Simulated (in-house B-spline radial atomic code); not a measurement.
# Ge⁴⁺: ionisation energy by several methods

Wanted: one ionisation energy, Ge⁴⁺ to configuration [Ar] 3d9, up the ladder of functionals.

Method: Dirac-Coulomb, several functionals; spherical all-electron atom at the radial basis limit. Code: in-house B-spline radial atomic code version 1.

**Experimental background.**

NIST Atomic Spectra Database reports: ionisation energy of Ge⁴⁺ 90.5 ± 0.019 eV.

The runs below are set against these values where they give the same quantity.

### 1 The atom as given

```
element       : germanium (Z = 32)
charge        : +4
electrons     : 28
configuration : [Ar] 3d10
nucleus       : Fermi, rms radius 4.074 fm
```

The outer shells:

[Ar] 3d10
```
[Ar] core
3d [↑↓][↑↓][↑↓][↑↓][↑↓]
```

### 2 BP86

Input settings:

```ini
Z = 32
electrons = 28.0
configuration = [Ar] 3d10
hamiltonian = dirac
method = b88,p86
spin_polarised = False
nucleus = fermi
rms_radius = 4.0742
mass_number = 74
atomic_mass = 73.92117776
speed_of_light = 137.035999084
```

Main fields of the result record, rounded:

```text
{
  "status": "converged",
  "scf [iteration, energy, orbital gradient]": [
    [1, -2085.87549373, 0.495],
    [2, -2086.30651294, 0.748],
    [3, -2095.62128115, 0.0516],
    [4, -2095.67274833, 0.0224],
    [5, -2095.67739139, 0.0067],
    [6, -2095.67783206, 0.0041],
    [7, -2095.67820373, 0.000297],
    [8, -2095.67820527, 9.54e-06],
    [9, -2095.67820527, 3.9e-08]
  ],
  "energy [hartree]": {"total": -2095.67820527, "kinetic": 2140.14278973, "nuclear": -5006.11741593, "coulomb": 849.30415271, "xc": -79.0077317804},
  "breit [hartree]": {"gaunt": 1.048551, "retardation": -0.0979098, "frequency_dependence": -0.003713542},
  "qed [hartree]": {"self_energy": 0.7016653, "uehling": -0.06709402, "wichmann_kroll": 0.000608338},
  "recoil [hartree]": 0.0114816,
  "total_with_corrections [hartree]": -2094.08461646,
  "orbitals [hartree, bohr; first row names the columns]": [
    ["name", "occ", "eps", "<r>", "<r^2>", "<1/r>", "r_max", "density_at_nucleus", "small_component", "breit_shift", "self_energy", "hyperfine_A/g_I (MHz)"],
    ["1s1/2", 2.0, -404.65259, 0.046991, 0.0029719, 32.388, 0.030721, 13957.0, 0.013399, 0.59479, 0.30865, 8748000.0],
    ["2s1/2", 2.0, -52.215264, 0.20976, 0.051958, 7.1506, 0.17609, 1403.9, 0.0025956, 0.06056, 0.033158, 869200.0],
    ["2p1/2", 2.0, -46.64813, 0.18119, 0.040325, 7.1126, 0.13913, 12.357, 0.0025853, 0.093767, -0.0006151, 265650.0],
    ["2p3/2", 4.0, -45.475676, 0.1848, 0.041815, 6.9185, 0.1421, "-", 0.0025336, 0.069703, 0.0018834, 48239.0],
    ["3s1/2", 2.0, -7.9971549, 0.62366, 0.44859, 2.2928, 0.54249, 214.82, 0.00059516, 0.0094291, 0.0052179, 132800.0],
    ["3p1/2", 2.0, -6.1604193, 0.63856, 0.47958, 2.167, 0.53751, 1.88, 0.00054534, 0.01282, -2.2085e-05, 36146.0],
    ["3p3/2", 4.0, -6.0028732, 0.64906, 0.49532, 2.1205, 0.54594, "-", 0.00053147, 0.0093822, 0.00031248, 6517.6],
    ["3d3/2", 4.0, -2.8826342, 0.71337, 0.64028, 1.8135, 0.50104, "-", 0.00040863, 0.0049687, -3.2415e-05, 2231.7],
    ["3d5/2", 6.0, -2.8606119, 0.71784, 0.64824, 1.8014, 0.50384, "-", 0.00040476, 0.0037236, 3.881e-05, 938.36]
  ],
  "sum_r [bohr^k]": {"-1": 156.4416, "1": 13.89624, "2": 10.64595},
  "density_at_nucleus [bohr^-3]": 31180.06,
  "radius_at_0.001 [bohr]": 2.344,
  "radius_enclosing [bohr]": {"0.5": 0.4425, "0.9": 0.9658, "0.99": 1.589},
  "slater [hartree]": {
    "F0(3p1/2,3p1/2)": 1.4149,
    "F0(3p1/2,3p3/2)": 1.4033,
    "G2(3p1/2,3p3/2)": 0.70018,
    "F0(3p1/2,3d3/2)": 1.3458,
    "G1(3p1/2,3d3/2)": 0.78561,
    "F0(3p1/2,3d5/2)": 1.3415,
    "G3(3p1/2,3d5/2)": 0.47886,
    "F0(3p3/2,3p3/2)": 1.3919,
    "F2(3p3/2,3p3/2)": 0.69568,
    "F0(3p3/2,3d3/2)": 1.3351,
    "F2(3p3/2,3d3/2)": 0.63465,
    "G1(3p3/2,3d3/2)": 0.77638,
    "G3(3p3/2,3d3/2)": 0.47544,
    "F0(3p3/2,3d5/2)": 1.3309,
    "F2(3p3/2,3d5/2)": 0.63298,
    "G1(3p3/2,3d5/2)": 0.77527,
    "G3(3p3/2,3d5/2)": 0.47466,
    "F0(3d3/2,3d3/2)": 1.2924,
    "F2(3d3/2,3d3/2)": 0.60579,
    "F0(3d3/2,3d5/2)": 1.2883,
    "F2(3d3/2,3d5/2)": 0.60398,
    "G2(3d3/2,3d5/2)": 0.60307,
    "G4(3d3/2,3d5/2)": 0.37675,
    "F0(3d5/2,3d5/2)": 1.2843,
    "F2(3d5/2,3d5/2)": 0.60221,
    "F4(3d5/2,3d5/2)": 0.37619
  },
  "ionisation_energy [hartree]": 3.34528867,
  "ionisation_energy_with_corrections [hartree]": 3.34550085
}
```

It took 1.8 s on 1 thread, shared host.

The run also solves the next ion with the same method; the record keeps the difference, ionisation_energy. radius_at_0.001 is where the density falls to 0.001 electrons per bohr³.

Radial density 4πr²n(r) and radial functions P(r) = rR(r):

```
r (bohr)    4πr²n    3p3/2   3d5/2
 0.00306    2.515   0.0034  0.0000
 0.00436    4.607   0.0067  0.0000
 0.00621    8.142   0.0131  0.0001
 0.00883    13.66   0.0253  0.0003
  0.0126    21.44   0.0483  0.0008
  0.0179    30.35   0.0891  0.0021
  0.0255    37.61   0.1594  0.0057
  0.0363    39.19   0.2704  0.0146
  0.0516    34.74   0.4251  0.0360
  0.0735    31.92   0.6000  0.0844
   0.105    38.88   0.7119  0.1846
   0.149    45.71   0.6123  0.3608
   0.212    36.10   0.1684  0.6249
   0.302    23.34  -0.5602  0.9263
   0.430    26.70  -1.1956  1.1371
   0.612    26.78  -1.3089  1.1237
   0.871    14.11  -0.9041  0.8819
    1.24    3.946  -0.3921  0.5355
    1.76   0.5980  -0.0971  0.2331
    2.51  0.03704  -0.0107  0.0609
```

Clear maxima of the radial density (full grid of the record): 0.030, 0.15, 0.51 bohr.

X-ray form factor of the spherical density:

```
sinθ/λ (1/Å)  f (electrons)
           0         28.000
         0.1         27.235
         0.2         25.159
         0.3         22.292
         0.4         19.196
         0.6         13.772
         0.8         10.150
           1          8.046
         1.4          6.084
         1.8          4.951
         2.5          3.278
           4          1.548
           6          1.029
```

### 3 AM05

Settings: those of step 2 with these lines changed.

```diff
@@ -4,3 +4,3 @@
 hamiltonian = dirac
-method = b88,p86
+method = am05
 spin_polarised = False
```

From the record:

```text
{
  "status": "converged",
  "scf [iteration, energy, orbital gradient]": [
    [1, -2082.60077173, 0.497],
    [2, -2082.92543927, 0.759],
    [3, -2092.2880052, 0.0496],
    [4, -2092.33524063, 0.0223],
    [5, -2092.3398215, 0.00666],
    [6, -2092.34024137, 0.00406],
    [7, -2092.3406015, 0.000292],
    [8, -2092.34060291, 7.05e-06],
    [9, -2092.34060291, 1.17e-08]
  ],
  "energy [hartree]": {"total": -2092.34060291, "kinetic": 2136.0832856, "nuclear": -5001.67461214, "coulomb": 848.863581115, "xc": -75.612857489},
  "breit [hartree]": {"gaunt": 1.045776, "retardation": -0.09775597, "frequency_dependence": -0.003698949},
  "qed [hartree]": {"self_energy": 0.6990883, "uehling": -0.06684158, "wichmann_kroll": 0.0006061361},
  "recoil [hartree]": 0.01145871,
  "total_with_corrections [hartree]": -2090.75197038,
  "orbitals [hartree, bohr; first row names the columns]": [
    ["name", "occ", "eps", "<r>"],
    ["1s1/2", 2.0, -403.85363, 0.04705],
    ["2s1/2", 2.0, -52.117783, 0.21006],
    ["2p1/2", 2.0, -46.589978, 0.18136],
    ["2p3/2", 4.0, -45.421098, 0.18497],
    ["3s1/2", 2.0, -7.9714789, 0.62459],
    ["3p1/2", 2.0, -6.146834, 0.63908],
    ["3p3/2", 4.0, -5.9893062, 0.64964],
    ["3d3/2", 4.0, -2.8805552, 0.71334],
    ["3d5/2", 6.0, -2.8585043, 0.71783]
  ],
  "sum_r [bohr^k]": {"-1": 156.3027, "1": 13.90303, "2": 10.65806},
  "ionisation_energy [hartree]": 3.34320489,
  "ionisation_energy_with_corrections [hartree]": 3.34341928
}
```

It took 1.9 s on 1 thread, shared host.

### 4 relativistic LDA

Settings: those of step 3 with these lines changed.

```diff
@@ -4,3 +4,3 @@
 hamiltonian = dirac
-method = am05
+method = lda_x_rel,vwn
 spin_polarised = False
```

From the record:

```text
{
  "status": "converged",
  "scf [iteration, energy, orbital gradient]": [
    [1, -2080.5422422, 0.497],
    [2, -2080.64689069, 0.765],
    [3, -2090.13119984, 0.0489],
    [4, -2090.17566984, 0.0215],
    [5, -2090.18077588, 0.0067],
    [6, -2090.18116737, 0.00396],
    [7, -2090.18151888, 0.00027],
    [8, -2090.18152, 1.01e-05],
    [9, -2090.18152, 1.03e-07]
  ],
  "energy [hartree]": {"total": -2090.18152, "kinetic": 2129.87186955, "nuclear": -4994.80541477, "coulomb": 848.126488048, "xc": -73.374462827},
  "qed [hartree]": {"self_energy": 0.6954488, "uehling": -0.06648406, "wichmann_kroll": 0.0006029442},
  "recoil [hartree]": 0.01144548,
  "orbitals [hartree, bohr; first row names the columns]": [
    ["name", "occ", "eps", "<r>"],
    ["1s1/2", 2.0, -402.52685, 0.047153],
    ["2s1/2", 2.0, -51.999016, 0.21043],
    ["2p1/2", 2.0, -46.546927, 0.18154],
    ["2p3/2", 4.0, -45.383206, 0.18514],
    ["3s1/2", 2.0, -7.9574961, 0.62558],
    ["3p1/2", 2.0, -6.1489199, 0.63959],
    ["3p3/2", 4.0, -5.9916578, 0.6502],
    ["3d3/2", 4.0, -2.8944592, 0.71407],
    ["3d5/2", 6.0, -2.872405, 0.7186]
  ],
  "sum_r [bohr^k]": {"-1": 156.0881, "1": 13.91785, "2": 10.68632},
  "ionisation_energy [hartree]": 3.35673933
}
```

Run time: 1.9 s. Hardware: 1 thread, shared host.

### 5 LDA (VWN5)

Settings: those of step 4 with these lines changed.

```diff
@@ -4,3 +4,3 @@
 hamiltonian = dirac
-method = lda_x_rel,vwn
+method = lda,vwn
 spin_polarised = False
```

From the record:

```text
{
  "status": "converged",
  "scf [iteration, energy, orbital gradient]": [
    [1, -2082.41522067, 0.498],
    [2, -2082.55272545, 0.766],
    [3, -2092.081569, 0.049],
    [4, -2092.12643688, 0.0217],
    [5, -2092.13150103, 0.00676],
    [6, -2092.13190021, 0.00399],
    [7, -2092.13225733, 0.000289],
    [8, -2092.13225865, 1.01e-05],
    [9, -2092.13225865, 8.99e-08]
  ],
  "energy [hartree]": {"total": -2092.13225865, "kinetic": 2135.69517514, "nuclear": -5001.14735899, "coulomb": 848.710592194, "xc": -75.3906669901},
  "breit [hartree]": {"gaunt": 1.045698, "retardation": -0.09782077, "frequency_dependence": -0.003700329},
  "qed [hartree]": {"self_energy": 0.6986335, "uehling": -0.06679635, "wichmann_kroll": 0.0006057403},
  "recoil [hartree]": 0.01145451,
  "total_with_corrections [hartree]": -2090.54418474,
  "orbitals [hartree, bohr; first row names the columns]": [
    ["name", "occ", "eps", "<r>"],
    ["1s1/2", 2.0, -403.80663, 0.047063],
    ["2s1/2", 2.0, -52.118614, 0.21014],
    ["2p1/2", 2.0, -46.613212, 0.18137],
    ["2p3/2", 4.0, -45.443818, 0.18497],
    ["3s1/2", 2.0, -7.9737582, 0.6248],
    ["3p1/2", 2.0, -6.1555513, 0.63913],
    ["3p3/2", 4.0, -5.9975906, 0.64977],
    ["3d3/2", 4.0, -2.8939459, 0.71408],
    ["3d5/2", 6.0, -2.8718688, 0.71861]
  ],
  "sum_r [bohr^k]": {"-1": 156.2862, "1": 13.91194, "2": 10.67973},
  "ionisation_energy [hartree]": 3.35619503,
  "ionisation_energy_with_corrections [hartree]": 3.35640237
}
```

It took 2.2 s on 1 thread, shared host.

### 6 OLYP

Settings: those of step 5 with these lines changed.

```diff
@@ -4,3 +4,3 @@
 hamiltonian = dirac
-method = lda,vwn
+method = optx,lyp
 spin_polarised = False
```

From the record:

```text
{
  "status": "converged",
  "scf [iteration, energy, orbital gradient]": [
    [1, -2086.01014395, 0.5],
    [2, -2086.78035183, 0.75],
    [3, -2095.99160843, 0.0576],
    [4, -2096.03484253, 0.0216],
    [5, -2096.03794959, 0.00648],
    [6, -2096.03840071, 0.0042],
    [7, -2096.03877059, 0.000442],
    [8, -2096.03877488, 7.85e-06],
    [9, -2096.03877488, 3.27e-07],
    [10, -2096.03877488, 9.72e-09]
  ],
  "energy [hartree]": {"total": -2096.03877488, "kinetic": 2140.51242841, "nuclear": -5007.58738709, "coulomb": 850.474380208, "xc": -79.4381964102},
  "breit [hartree]": {"gaunt": 1.048455, "retardation": -0.09794457, "frequency_dependence": -0.00371053},
  "qed [hartree]": {"self_energy": 0.7007934, "uehling": -0.06700783, "wichmann_kroll": 0.0006076058},
  "recoil [hartree]": 0.01147972,
  "total_with_corrections [hartree]": -2094.44610178,
  "orbitals [hartree, bohr; first row names the columns]": [
    ["name", "occ", "eps", "<r>"],
    ["1s1/2", 2.0, -404.48434, 0.047005],
    ["2s1/2", 2.0, -52.253453, 0.20973],
    ["2p1/2", 2.0, -46.692199, 0.18117],
    ["2p3/2", 4.0, -45.520553, 0.18477],
    ["3s1/2", 2.0, -8.0157135, 0.62317],
    ["3p1/2", 2.0, -6.1772432, 0.63767],
    ["3p3/2", 4.0, -6.019681, 0.64807],
    ["3d3/2", 4.0, -2.8954069, 0.71113],
    ["3d5/2", 6.0, -2.8732295, 0.71562]
  ],
  "sum_r [bohr^k]": {"-1": 156.4875, "1": 13.86711, "2": 10.60206},
  "ionisation_energy [hartree]": 3.36050734,
  "ionisation_energy_with_corrections [hartree]": 3.36073292
}
```

Wall time 2 s (1 thread, shared host).

### 7 PBE

Settings: those of step 6 with these lines changed.

```diff
@@ -4,3 +4,3 @@
 hamiltonian = dirac
-method = optx,lyp
+method = pbe,pbe
 spin_polarised = False
```

From the record:

```text
{
  "status": "converged",
  "scf [iteration, energy, orbital gradient]": [
    [1, -2085.31394602, 0.493],
    [2, -2085.75066631, 0.742],
    [3, -2095.0464438, 0.0456],
    [4, -2095.092102, 0.0215],
    [5, -2095.09624476, 0.00662],
    [6, -2095.09669204, 0.00393],
    [7, -2095.09704505, 0.000283],
    [8, -2095.0970465, 4.45e-06],
    [9, -2095.0970465, 1.11e-07]
  ],
  "energy [hartree]": {"total": -2095.0970465, "kinetic": 2139.53180675, "nuclear": -5005.29196714, "coulomb": 849.074078791, "xc": -78.4109649025},
  "breit [hartree]": {"gaunt": 1.048129, "retardation": -0.0978649, "frequency_dependence": -0.003711051},
  "qed [hartree]": {"self_energy": 0.7014028, "uehling": -0.06706837, "wichmann_kroll": 0.0006081139},
  "recoil [hartree]": 0.01147897,
  "total_with_corrections [hartree]": -2093.50407221,
  "orbitals [hartree, bohr; first row names the columns]": [
    ["name", "occ", "eps", "<r>"],
    ["1s1/2", 2.0, -404.53768, 0.046998],
    ["2s1/2", 2.0, -52.200739, 0.20977],
    ["2p1/2", 2.0, -46.634788, 0.18121],
    ["2p3/2", 4.0, -45.462956, 0.18481],
    ["3s1/2", 2.0, -7.9962073, 0.62359],
    ["3p1/2", 2.0, -6.1588248, 0.63849],
    ["3p3/2", 4.0, -6.001399, 0.64898],
    ["3d3/2", 4.0, -2.8805519, 0.71426],
    ["3d5/2", 6.0, -2.8585618, 0.71878]
  ],
  "sum_r [bohr^k]": {"-1": 156.4158, "1": 13.905, "2": 10.6694},
  "ionisation_energy [hartree]": 3.34329886,
  "ionisation_energy_with_corrections [hartree]": 3.343512
}
```

Wall time 1.9 s (1 thread, shared host).

### 8 All methods side by side

| method | rung | total energy (hartree) | ΔSCF (eV) | −ε highest (eV) | ΔSCF less tabulated (eV) |
| --- | --- | --- | --- | --- | --- |
| relativistic LDA | LDA | -2090.1815 | 91.342 | 78.162 (3d5/2) | +0.842 |
| LDA (VWN5) | LDA | -2092.1323 | 91.327 | 78.148 (3d5/2) | +0.827 |
| BP86 | GGA | -2095.6782 | 91.030 | 77.841 (3d5/2) | +0.530 |
| AM05 | GGA | -2092.3406 | 90.973 | 77.784 (3d5/2) | +0.473 |
| OLYP | GGA | -2096.0388 | 91.444 | 78.185 (3d5/2) | +0.944 |
| PBE | GGA | -2095.0970 | 90.976 | 77.785 (3d5/2) | +0.476 |

Tables give 90.5 ± 0.019 eV (measured; NIST Atomic Spectra Database) for the ionisation energy. AM05 misses by +0.473 eV, the least, and OLYP by +0.944 eV (1.0 %), the most. PBE is off by +0.476 eV. Open shells are averaged (over orientations, and over spins where the run is restricted), while tables refer to the lowest levels. For the semilocal functionals minus the highest level recovers only 85 to 86 % of their own ΔSCF value, a mark of self-interaction.

Members of this set that are not shown: 8 used exact exchange with fractional occupations of an open shell, which is unsound here.

Cost against accuracy (CPU time on one thread of a shared host; * marks runs that also wrote radial tables):

| method | CPU time | miss (eV) |
| --- | --- | --- |
| BP86* | 1.8 s | +0.530 |
| relativistic LDA | 1.9 s | +0.842 |
| AM05 | 1.9 s | +0.473 |
| PBE | 1.9 s | +0.476 |
| OLYP | 2 s | +0.944 |
| LDA (VWN5) | 2.2 s | +0.827 |
